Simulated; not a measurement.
# C3H6BN: one molecule under many settings

Aim: run C3H6BN under a spread of inputs, and see what each costs and gives.

Computed with an electronic-structure code, Gaussian basis. Level: the settings change from run to run.

## 1. The geometry

An earlier PBE0-D4 in a triple-zeta def2 set relaxation fixed the geometry.

SMILES `BC1(C)C=N1`, 11 atoms, charge 0, spin multiplicity 1.

Atoms are counted from 1 here; the program's logs count them from 0.

Bond lengths: B1–C2 1.526 Å, B1–H6 1.196 Å, B1–H7 1.198 Å, C2–C3 1.508 Å, C2–C4 1.482 Å, C2–N5 1.594 Å, C3–H8 1.093 Å, C3–H9 1.093 Å, C3–H10 1.092 Å, C4–N5 1.231 Å, C4–H11 1.083 Å. Angles: C2–B1–H6 119.7°, C2–B1–H7 120.4°, H6–B1–H7 119.9°, B1–C2–C3 122.3°, B1–C2–C4 116.5°, B1–C2–N5 116.0°, C3–C2–C4 117.7°, C3–C2–N5 114.6°, C4–C2–N5 47.0°, C2–C3–H8 110.5°, C2–C3–H9 110.9°, C2–C3–H10 111.9°, H8–C3–H9 107.4°, H8–C3–H10 108.2°, H9–C3–H10 107.9°, C2–C4–N5 71.3°, C2–C4–H11 147.3°, N5–C4–H11 141.3° and more.

## 2. r2SCAN/def2-TZVP

This run has charge -1, multiplicity 2.

The input, in.yaml:

```yaml
crystal:
  periodic: [false, false, false]
  atoms:
    - {symbol: B, position_ang: [0.286779, 1.410845, 0.635284]}
    - {symbol: C, position_ang: [0.160573, 0.075366, -0.093094]}
    - {symbol: C, position_ang: [-1.166010, -0.616955, -0.282199]}
    - {symbol: C, position_ang: [1.387478, -0.751493, -0.176460]}
    - {symbol: N, position_ang: [1.216948, -0.187668, -1.257071]}
    - {symbol: H, position_ang: [1.319764, 2.011360, 0.595436]}
    - {symbol: H, position_ang: [-0.630832, 1.842622, 1.272933]}
    - {symbol: H, position_ang: [-1.665061, -0.755999, 0.680632]}
    - {symbol: H, position_ang: [-1.830697, -0.019350, -0.911430]}
    - {symbol: H, position_ang: [-1.050511, -1.595936, -0.751702]}
    - {symbol: H, position_ang: [2.036969, -1.469793, 0.308171]}
basis:
  gaussian: {orbitals: def2-TZVP}
total_charge: -1
magnetization: {spin_polarized: true, initial_magnetization: 1}
hamiltonian: {xc: {name: r2SCAN}}
output: {forces: true}
```

Started as:

```bash
$ dft run in.yaml --threads 2 --pin off --events-out ev --progress --plain --max-ram 4352MiB
```

The program printed, cut to the lines that bear on the results:

```text
Functional definition: r2SCAN
  name "r2SCAN"
  cite "Furness, Kaplan, Ning, Perdew & Sun, J. Phys. Chem. Lett. 11, 8208 (2020) doi:10.1021/acs.jpclett.0c02405"
  cite "Furness, Kaplan, Ning, Perdew & Sun, J. Phys. Chem. Lett. 11, 9248 (2020) doi:10.1021/acs.jpclett.0c03077"
  parent r2scan
[...]
1128 factors; their error is unknown
[...]
mean field -5370.98338753 eV, -197.3799989086 hartree, gradient 5.4e-5 eV, S^2 0.761606; 1 other end points of the search recorded, 0 dependent functions left out
[...]
reference -5370.98340383 eV, -197.3799995074 hartree; 19, 18 occupied and 172, 173 virtual orbitals, 1128 factors
Total energy: -5370.98340383 eV, -197.3799995074 hartree
Atom 0 at     0.286779     1.410845     0.635284 Å, force    -0.000302     0.390659     0.192487 eV/Å
Atom 1 at     0.160573     0.075366    -0.093094 Å, force     0.577733    -0.619910     0.157081 eV/Å
Atom 2 at    -1.166010    -0.616955    -0.282199 Å, force     0.152544    -0.052406    -0.134711 eV/Å
Atom 3 at     1.387478    -0.751493    -0.176460 Å, force    -1.081020    -1.274910     1.963451 eV/Å
Atom 4 at     1.216948    -0.187668    -1.257071 Å, force    -0.008146     1.078888    -2.546595 eV/Å
Atom 5 at     1.319764     2.011360     0.595436 Å, force     0.296049     0.152892     0.006619 eV/Å
Atom 6 at    -0.630832     1.842622     1.272933 Å, force    -0.341508     0.165482     0.208949 eV/Å
Atom 7 at    -1.665061    -0.755999     0.680632 Å, force    -0.041593     0.021027     0.105912 eV/Å
Atom 8 at    -1.830697    -0.019350    -0.911430 Å, force    -0.130201     0.136418    -0.055921 eV/Å
Atom 9 at    -1.050511    -1.595936    -0.751702 Å, force     0.022067    -0.155129    -0.069728 eV/Å
Atom 10 at     2.036969    -1.469793     0.308171 Å, force     0.554378     0.156990     0.172455 eV/Å
Dipole moment:    -0.205059    -1.086837    -0.176394 e Å
```

It took 12 s on 2 threads of Arm Neoverse V2, shared host; peak memory 0.3 GiB.

Largest force 2.766 eV/Å, ⟨S²⟩ 0.762.

## 3. CCSD/def2-SVPD

This run has multiplicity 3, finite nuclei, correlated electrons set to all.

in.yaml: that of step 2 with these lines changed.

```diff
@@ -15,6 +15,5 @@
 basis:
-  gaussian: {orbitals: def2-TZVP}
-total_charge: -1
-magnetization: {spin_polarized: true, initial_magnetization: 1}
-hamiltonian: {xc: {name: r2SCAN}}
-output: {forces: true}
+  gaussian: {orbitals: def2-SVPD, nuclear_model: gaussian}
+magnetization: {spin_polarized: true, initial_magnetization: 2}
+hamiltonian: {xc: {name: HF}}
+correlation: {method: ccsd, electrons: all}
```

Same command.

The program printed, cut to the lines that bear on the results:

```text
Functional definition: HF
  name "HF"
  cite "Fock, Z. Phys. 61, 126 (1930) doi:10.1007/BF01340294"
  parent pbe
[...]
1474 factors; integrals over basis functions are off by at most 1.0e-3 eV
[...]
mean field -5329.40963555 eV, -195.8521917027 hartree, gradient 4.9e-6 eV, S^2 2.039050; 8 other end points of the search recorded, 0 dependent functions left out
reference -5329.40963555 eV, -195.8521917027 hartree; 19, 17 occupied and 129, 131 virtual orbitals, 1474 factors
second order -17.29736922 eV of doubles, -0.00000000 eV of singles
cycle   1  -18.20685377 eV  change   -9.1e-1 eV  update   1.1e-1
[...]
cycle  33  -18.95141265 eV  change   -2.3e-5 eV  update   1.8e-5
WARN: the results are in doubt because among natural orbitals the method converges to other amplitudes
Total energy: -5348.36104820 eV, -196.5486432720 hartree
In doubt: among natural orbitals the method converges to other amplitudes
```

It took 6.1 min on 2 threads of Arm Neoverse V2, shared host; peak memory 3.8 GiB.

⟨S²⟩ 2.039, T1 0.098 (high: a single determinant is a poor start). The log holds a warning on this run.

## 4. wPBEh/def2-mTZVPP

Set apart from the defaults: high accuracy.

in.yaml: that of step 3 with these lines changed.

```diff
@@ -15,5 +15,5 @@
 basis:
-  gaussian: {orbitals: def2-SVPD, nuclear_model: gaussian}
-magnetization: {spin_polarized: true, initial_magnetization: 2}
-hamiltonian: {xc: {name: HF}}
-correlation: {method: ccsd, electrons: all}
+  gaussian: {orbitals: def2-mTZVPP}
+hamiltonian: {xc: {name: wPBEh}}
+accuracy: high
+output: {forces: true}
```

The command is unchanged.

The program printed, cut to the lines that bear on the results:

```text
Functional definition: wPBEh
  name "wPBEh"
  cite "Heyd, Scuseria & Ernzerhof, J. Chem. Phys. 118, 8207 (2003) doi:10.1063/1.1564060"
  cite "Krukau, Vydrov, Izmaylov & Scuseria, J. Chem. Phys. 125, 224106 (2006) doi:10.1063/1.2404663"
  cite "Heyd & Scuseria, J. Chem. Phys. 120, 7274 (2004) doi:10.1063/1.1668634"
  cite "Ernzerhof & Perdew, J. Chem. Phys. 109, 3313 (1998) doi:10.1063/1.476928"
  cite "Perdew, Burke & Ernzerhof, Phys. Rev. Lett. 77, 3865 (1996) doi:10.1103/PhysRevLett.77.3865"
  parent pbe
[...]
2900 factors; integrals over basis functions are off by at most 5.1e-9 eV
111 factors; integrals over basis functions are off by at most 1.6e-9 eV
[...]
mean field -5367.79754026 eV, -197.2629211807 hartree, gradient 3.1e-8 eV, S^2 0.000000; 0 other end points of the search recorded, 0 dependent functions left out
[...]
Atom 1 at     0.160573     0.075366    -0.093094 Å, force    -0.012641     0.004593     0.048063 eV/Å
Atom 2 at    -1.166010    -0.616955    -0.282199 Å, force    -0.024165    -0.013188    -0.005185 eV/Å
Atom 3 at     1.387478    -0.751493    -0.176460 Å, force     0.018655    -0.032430     0.038708 eV/Å
Atom 4 at     1.216948    -0.187668    -1.257071 Å, force     0.045479    -0.004798    -0.072352 eV/Å
Atom 5 at     1.319764     2.011360     0.595436 Å, force    -0.015886    -0.005243     0.001755 eV/Å
Atom 6 at    -0.630832     1.842622     1.272933 Å, force     0.014170    -0.004464    -0.012312 eV/Å
Atom 7 at    -1.665061    -0.755999     0.680632 Å, force    -0.006035    -0.002216     0.015351 eV/Å
Atom 8 at    -1.830697    -0.019350    -0.911430 Å, force    -0.007282     0.007033    -0.010267 eV/Å
Atom 9 at    -1.050511    -1.595936    -0.751702 Å, force    -0.004229    -0.012709    -0.009841 eV/Å
Atom 10 at     2.036969    -1.469793     0.308171 Å, force    -0.007995     0.014361    -0.020288 eV/Å
Dipole moment:    -0.013683    -0.366454     0.308748 e Å
```

Run time: 10 s. Hardware: 2 threads of Arm Neoverse V2, shared host; peak memory 0.57 GiB.

Largest force 0.086 eV/Å, dipole 2.30 D.

## 5. B3LYP/def2-mTZVP

in.yaml: that of step 4 with these lines changed.

```diff
@@ -15,5 +15,4 @@
 basis:
-  gaussian: {orbitals: def2-mTZVPP}
-hamiltonian: {xc: {name: wPBEh}}
-accuracy: high
+  gaussian: {orbitals: def2-mTZVP}
+hamiltonian: {xc: {name: B3LYP}}
 output: {forces: true}
```

The command is unchanged.

The program printed, cut to the lines that bear on the results:

```text
Functional definition: B3LYP
  name "B3LYP"
  cite "Stephens, Devlin, Chabalowski & Frisch, J. Phys. Chem. 98, 11623 (1994) doi:10.1021/j100096a001"
  cite "Becke, Phys. Rev. A 38, 3098 (1988) doi:10.1103/PhysRevA.38.3098"
  cite "Lee, Yang & Parr, Phys. Rev. B 37, 785 (1988) doi:10.1103/PhysRevB.37.785"
  cite "Vosko, Wilk & Nusair, Can. J. Phys. 58, 1200 (1980) doi:10.1139/p80-159"
[...]
1073 factors; integrals over basis functions are off by at most 9.5e-4 eV
[...]
mean field -5374.06983449 eV, -197.4934237422 hartree, gradient 2.7e-5 eV, S^2 0.000000; 0 other end points of the search recorded, 0 dependent functions left out
[...]
reference -5374.07011033 eV, -197.4934338792 hartree; 18, 18 occupied and 95, 95 virtual orbitals, 1073 factors
Total energy: -5374.07011033 eV, -197.4934338792 hartree
Atom 0 at     0.286779     1.410845     0.635284 Å, force    -0.012224     0.190031     0.096302 eV/Å
Atom 1 at     0.160573     0.075366    -0.093094 Å, force    -0.205759     0.207410     0.338934 eV/Å
Atom 2 at    -1.166010    -0.616955    -0.282199 Å, force    -0.192342    -0.075595    -0.022215 eV/Å
Atom 3 at     1.387478    -0.751493    -0.176460 Å, force     0.181918    -0.219314     0.173550 eV/Å
Atom 4 at     1.216948    -0.187668    -1.257071 Å, force     0.290784     0.003755    -0.509469 eV/Å
Atom 5 at     1.319764     2.011360     0.595436 Å, force    -0.127700    -0.048001     0.020144 eV/Å
Atom 6 at    -0.630832     1.842622     1.272933 Å, force     0.112585    -0.033506    -0.067619 eV/Å
Atom 7 at    -1.665061    -0.755999     0.680632 Å, force    -0.008965    -0.014232    -0.026491 eV/Å
Atom 8 at    -1.830697    -0.019350    -0.911430 Å, force    -0.008092    -0.029922     0.008459 eV/Å
Atom 9 at    -1.050511    -1.595936    -0.751702 Å, force    -0.038719     0.016356     0.011234 eV/Å
Atom 10 at     2.036969    -1.469793     0.308171 Å, force     0.008512     0.003019    -0.022828 eV/Å
Dipole moment:    -0.008659    -0.364711     0.313325 e Å
```

It took 2.4 s on 2 threads of Arm Neoverse V2, shared host.

Largest force 0.587 eV/Å, dipole 2.31 D.

(Continued in part 2 of 2.)
